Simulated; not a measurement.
# TiH+ (quintet): correlated methods under varied settings at distance Ti1–H2 = 7.545 Å

Aim: run TiH+ (quintet) at one geometry under a spread of methods and options, and see what each costs and gives.

Computed with an electronic-structure code, Gaussian basis. Level: the settings change from run to run.

49 further runs of the same task are left out: 22 for a known fault of the program, 18 that didn't finish, 9 set aside as unsound or not needed.

### Step 1. The geometry

The geometry derives from a PBE0/def2-TZVP stationary point (not a proven minimum). One bond is set to the value named and the two fragments are kept rigid.

2 atoms, charge 1, spin multiplicity 5.

Atoms are counted from 1 here; the program's logs count them from 0.

No contacts short enough for the rule that draws bonds.

Coordinates:

```xyz
2
HTi
Ti    0.0000    0.0000    0.0000
H     0.0000    0.0000    7.5450
```

### Step 2. MRCISD+Q(relaxed)(4,7)/STO-3G

File in.yaml:

```yaml
crystal:
  periodic: [false, false, false]
  atoms:
    - {symbol: Ti, position_ang: [0.000000, 0.000000, 0.000000]}
    - {symbol: H, position_ang: [0.000000, 0.000000, 7.545000]}
basis:
  gaussian: {orbitals: STO-3G}
total_charge: 1
magnetization: {spin_polarized: false, initial_magnetization: 4}
correlation: {method: fic_mrcisd_q_relaxed, electrons: outside_noble_gas, active_space: {window: {electrons: 4, orbitals: 7}}}
```

On the command line:

```
> dft run in.yaml --threads 1 --pin off --events-out ev --progress --plain --max-ram 2393MiB
```

What it wrote:

```text
Functional definition: HF
  name "HF"
  cite "Fock, Z. Phys. 61, 126 (1930) doi:10.1007/BF01340294"
  parent pbe
  exchange = exact_x
  correlation = 0
244 factors; integrals over basis functions are off by at most 1.6e-4 eV
mean field evaluation 1: about -22854.9275 eV, gradient 1.8e0 eV
mean field evaluation 2: about -22854.9275 eV, gradient 1.8e0 eV
mean field evaluation 4: about -22854.9986 eV, gradient 5.4e-1 eV
mean field evaluation 8: about -22855.0616 eV, gradient 3.2e-3 eV
mean field evaluation 16: about -22855.0616 eV, gradient 5.0e-5 eV
mean field evaluation 32: about -22855.0444 eV, gradient 4.8e-1 eV
mean field evaluation 64: about -22854.3964 eV, gradient 1.5e0 eV
mean field evaluation 96: about -22853.9795 eV, gradient 3.1e-3 eV
mean field -22855.06157266 eV, -839.9080210782 hartree, gradient 1.7e-6 eV, S^2 6.000000; 13 other end points of the search recorded, 0 dependent functions left out
reference -22855.06157266 eV, -839.9080210782 hartree; 13, 9 occupied and 6, 10 virtual orbitals, 244 factors
state -22855.06271367 eV, -839.9080630094 hartree
contracted CI cycle   1: correlation -0.00000000 eV, -0.0000000000 hartree, residual 3.20e-3 eV
contracted CI cycle   2: correlation -0.00000117 eV, -0.0000000430 hartree, residual 2.65e-4 eV
contracted CI cycle   3: correlation -0.00000119 eV, -0.0000000437 hartree, residual 7.91e-6 eV
contracted CI cycle   1: correlation 0.00000000 eV, 0.0000000000 hartree, residual 3.20e-3 eV
contracted CI cycle   2: correlation -0.00000117 eV, -0.0000000430 hartree, residual 2.65e-4 eV
contracted CI cycle   3: correlation -0.00000119 eV, -0.0000000437 hartree, residual 7.91e-6 eV
state -22855.06271367 eV, -839.9080630094 hartree; corrected -22855.06271486 eV, -839.9080630531 hartree
state -22855.06157266 eV, -839.9080210782 hartree
contracted CI cycle   1: correlation 0.00000000 eV, 0.0000000000 hartree, residual 3.71e-6 eV
contracted CI cycle   2: correlation -0.00000000 eV, -0.0000000000 hartree, residual 5.55e-7 eV
contracted CI cycle   3: correlation -0.00000000 eV, -0.0000000000 hartree, residual 1.80e-7 eV
state -22855.06157266 eV, -839.9080210782 hartree; corrected -22855.06157266 eV, -839.9080210782 hartree
state -22855.06271367 eV, -839.9080630094 hartree; corrected -22855.06271486 eV, -839.9080630531 hartree
WARN: 1 active orbitals are nearly empty or full. The corrections depend on them more than the energy does, and are more stable in an active space without them
Total energy: -22855.06271486 eV, -839.9080630531 hartree
```

Wall time 1.7 s (1 thread of Arm Neoverse V1, shared host).

From the report: 10 determinants; active occupations 1.00, 1.00, 0.50, 0.50, 0.50, 0.50, 0.00. The report marks this result as in doubt.

### Step 3. BCCD(T)/def2-SVP

File in.yaml:

```yaml
crystal:
  periodic: [false, false, false]
  atoms:
    - {symbol: Ti, position_ang: [0.000000, 0.000000, 0.000000]}
    - {symbol: H, position_ang: [0.000000, 0.000000, 7.545000]}
basis:
  gaussian: {orbitals: def2-SVP}
total_charge: 1
magnetization: {spin_polarized: true, initial_magnetization: 4}
hamiltonian: {xc: {name: r2SCAN}}
correlation: {method: bccd_t, electrons: all}
```

Same command.

What it wrote:

```text
Functional definition: r2SCAN
  name "r2SCAN"
  cite "Furness, Kaplan, Ning, Perdew & Sun, J. Phys. Chem. Lett. 11, 8208 (2020) doi:10.1021/acs.jpclett.0c02405"
  cite "Furness, Kaplan, Ning, Perdew & Sun, J. Phys. Chem. Lett. 11, 9248 (2020) doi:10.1021/acs.jpclett.0c03077"
  parent r2scan
  parameter k0 = 0.174
  parameter k1 = 0.065
  parameter a1 = 4.9479
  exchange = r2scan_x(k0 = k0, k1 = k1, a1 = a1)
  correlation = r2scan_c
401 factors; integrals over basis functions are off by at most 2.2e-4 eV
mean field evaluation 1: about -23090.1323 eV, gradient 4.2e1 eV
mean field evaluation 2: about -23090.1262 eV, gradient 4.2e1 eV
mean field evaluation 4: about -23113.4217 eV, gradient 1.4e1 eV
mean field evaluation 8: about -23097.6320 eV, gradient 3.0e1 eV
mean field evaluation 16: about -23115.2344 eV, gradient 5.1e-3 eV
mean field evaluation 32: about -23115.2593 eV, gradient 2.0e-2 eV
mean field evaluation 64: about -23115.1162 eV, gradient 7.8e-7 eV
mean field evaluation 96: about -23114.8206 eV, gradient 7.8e-1 eV
mean field evaluation 128: about -23115.0044 eV, gradient 4.9e0 eV
mean field evaluation 160: about -23115.0959 eV, gradient 6.8e-3 eV
mean field evaluation 192: about -23115.2508 eV, gradient 1.0e-2 eV
mean field evaluation 224: about -23115.2598 eV, gradient 1.7e-6 eV
mean field evaluation 256: about -23115.2599 eV, gradient 2.0e-3 eV
mean field evaluation 288: about -23115.1675 eV, gradient 1.0e0 eV
mean field evaluation 320: about -23115.2599 eV, gradient 3.0e-4 eV
mean field evaluation 352: about -23115.2508 eV, gradient 2.5e-8 eV
mean field evaluation 384: about -23115.2597 eV, gradient 3.0e-2 eV
mean field evaluation 416: about -23115.2598 eV, gradient 1.7e-4 eV
mean field -23115.25994616 eV, -849.4701349355 hartree, gradient 8.0e-7 eV, S^2 6.000756; 15 other end points of the search recorded, 0 dependent functions left out
reference -23090.44709572 eV, -848.5582795005 hartree; 13, 9 occupied and 23, 27 virtual orbitals, 401 factors
second order -4.24118455 eV of doubles, -0.04547905 eV of singles
cycle   1  -4.66392967 eV  change   -3.8e-1 eV  update   5.1e-2
cycle   2  -4.77595459 eV  change   -1.1e-1 eV  update   2.5e-2
cycle   3  -4.78180894 eV  change   -5.9e-3 eV  update   2.6e-2
cycle   4  -4.76992359 eV  change    1.2e-2 eV  update   2.6e-2
cycle   5  -4.79066599 eV  change   -2.1e-2 eV  update   2.5e-2
cycle   6  -4.79968081 eV  change   -9.0e-3 eV  update   2.7e-2
cycle   7  -4.58495452 eV  change    2.1e-1 eV  update   2.8e-2
cycle   8  -4.58900298 eV  change   -4.0e-3 eV  update   1.3e-2
cycle   9  -4.70344956 eV  change   -1.1e-1 eV  update   1.2e-2
cycle  10  -4.74534250 eV  change   -4.2e-2 eV  update   1.1e-2
cycle  11  -4.83765594 eV  change   -9.2e-2 eV  update   1.4e-2
cycle  12  -4.69693761 eV  change    1.4e-1 eV  update   2.8e-2
cycle  13  -4.72501437 eV  change   -2.8e-2 eV  update   1.3e-2
cycle  14  -4.70465315 eV  change    2.0e-2 eV  update   2.4e-2
cycle  15  -4.70602816 eV  change   -1.4e-3 eV  update   1.9e-2
cycle  16  -4.69656375 eV  change    9.5e-3 eV  update   1.7e-2
cycle  17  -4.69206433 eV  change    4.5e-3 eV  update   1.5e-2
cycle  18  -4.68976618 eV  change    2.3e-3 eV  update   1.3e-2
cycle  19  -4.70721148 eV  change   -1.7e-2 eV  update   1.4e-2
cycle  20  -4.70794059 eV  change   -7.3e-4 eV  update   1.6e-2
cycle  21  -4.70737931 eV  change    5.6e-4 eV  update   1.7e-2
cycle   1  -4.66223450 eV  update   1.7e-2
cycle   2  -4.65170735 eV  change    1.1e-2 eV  update   3.6e-3
cycle   3  -4.65118405 eV  change    5.2e-4 eV  update   2.4e-3
cycle   4  -4.65171908 eV  change   -5.4e-4 eV  update   2.1e-3
cycle   5  -4.65246958 eV  change   -7.5e-4 eV  update   1.9e-3
cycle   6  -4.65354930 eV  change   -1.1e-3 eV  update   1.7e-3
cycle   7  -4.65341123 eV  change    1.4e-4 eV  update   1.4e-3
cycle   8  -4.65356943 eV  change   -1.6e-4 eV  update   1.4e-3
cycle   9  -4.65354409 eV  change    2.5e-5 eV  update   1.4e-3
cycle  10  -4.65296367 eV  change    5.8e-4 eV  update   1.5e-3
cycle  11  -4.65452415 eV  change   -1.6e-3 eV  update   1.4e-3
cycle  12  -4.65380452 eV  change    7.2e-4 eV  update   1.2e-3
cycle  13  -4.65339824 eV  change    4.1e-4 eV  update   6.1e-4
cycle  14  -4.65335304 eV  change    4.5e-5 eV  update   4.5e-4
cycle  15  -4.65316864 eV  change    1.8e-4 eV  update   2.4e-4
cycle  16  -4.65341200 eV  change   -2.4e-4 eV  update   2.0e-4
cycle  17  -4.65327655 eV  change    1.4e-4 eV  update   1.4e-4
cycle  18  -4.65333213 eV  change   -5.6e-5 eV  update   8.5e-5
cycle  19  -4.65330970 eV  change    2.2e-5 eV  update   3.6e-5
cycle  20  -4.65330144 eV  change    8.3e-6 eV  update   1.8e-5
cycle  21  -4.65330139 eV  change    5.2e-8 eV  update   6.0e-6
perturbative correction -0.08270711 eV, -0.0030394302 hartree
WARN: the results are in doubt because among natural orbitals full CI differs from the method by -0.525 eV
Total energy: -23095.18310421 eV, -848.7323246025 hartree
In doubt: among natural orbitals full CI differs from the method by -0.525 eV
```

Run time: 2.6 min. Hardware: 1 thread of Arm Neoverse V1, shared host.

From the report: ⟨S²⟩ of the determinant 6.001 (pure quintet: 6.00); correlation -4.7360 eV; largest double amplitude 0.05. Mind the lines of doubt at the end of the log.

### Step 4. NEVPT2(4,6)/6-31G*

File in.yaml:

```yaml
crystal:
  periodic: [false, false, false]
  atoms:
    - {symbol: Ti, position_ang: [0.000000, 0.000000, 0.000000]}
    - {symbol: H, position_ang: [0.000000, 0.000000, 7.545000]}
basis:
  gaussian: {orbitals: "6-31G*"}
total_charge: 1
magnetization: {spin_polarized: false, initial_magnetization: 4}
correlation: {method: sc_nevpt2, electrons: valence, active_space: {window: {electrons: 4, orbitals: 6}}}
```

Same command.

What it wrote:

```text
Functional definition: HF
  name "HF"
  cite "Fock, Z. Phys. 61, 126 (1930) doi:10.1007/BF01340294"
  parent pbe
  exchange = exact_x
  correlation = 0
400 factors; integrals over basis functions are off by at most 6.5e-5 eV
mean field evaluation 1: about -23091.8008 eV, gradient 1.1e1 eV
mean field evaluation 2: about -23091.8046 eV, gradient 1.1e1 eV
mean field evaluation 4: about -23092.2707 eV, gradient 4.4e-1 eV
mean field evaluation 8: about -23092.2736 eV, gradient 8.5e-2 eV
mean field evaluation 16: about -23089.9970 eV, gradient 2.0e1 eV
mean field evaluation 32: about -23092.1667 eV, gradient 1.3e0 eV
mean field evaluation 64: about -23092.2739 eV, gradient 4.2e-2 eV
mean field evaluation 96: about -23092.2739 eV, gradient 4.3e-2 eV
mean field evaluation 128: about -23091.9568 eV, gradient 3.0e-1 eV
mean field evaluation 160: about -23091.5302 eV, gradient 1.1e1 eV
mean field evaluation 192: about -23091.0077 eV, gradient 5.1e-1 eV
mean field evaluation 224: about -23090.8838 eV, gradient 1.1e1 eV
mean field evaluation 256: about -23092.2740 eV, gradient 1.7e-5 eV
mean field -23092.27398904 eV, -848.6254165918 hartree, gradient 2.5e-6 eV, S^2 6.000000; 15 other end points of the search recorded, 0 dependent functions left out
reference -23092.27398904 eV, -848.6254165918 hartree; 13, 9 occupied and 25, 29 virtual orbitals, 400 factors
state -23092.35988298 eV, -848.6285731357 hartree
state -23092.35988298 eV, -848.6285731357 hartree; corrected -23097.09791338 eV, -848.8026925416 hartree
Total energy: -23097.09791338 eV, -848.8026925416 hartree
```

It took 3.2 s on 1 thread of Arm Neoverse V1, shared host.

From the report: 8 determinants; active occupations 1.00, 1.00, 1.00, 1.00, 0.00, 0.00.

(Part 1 of 2 ends here.)
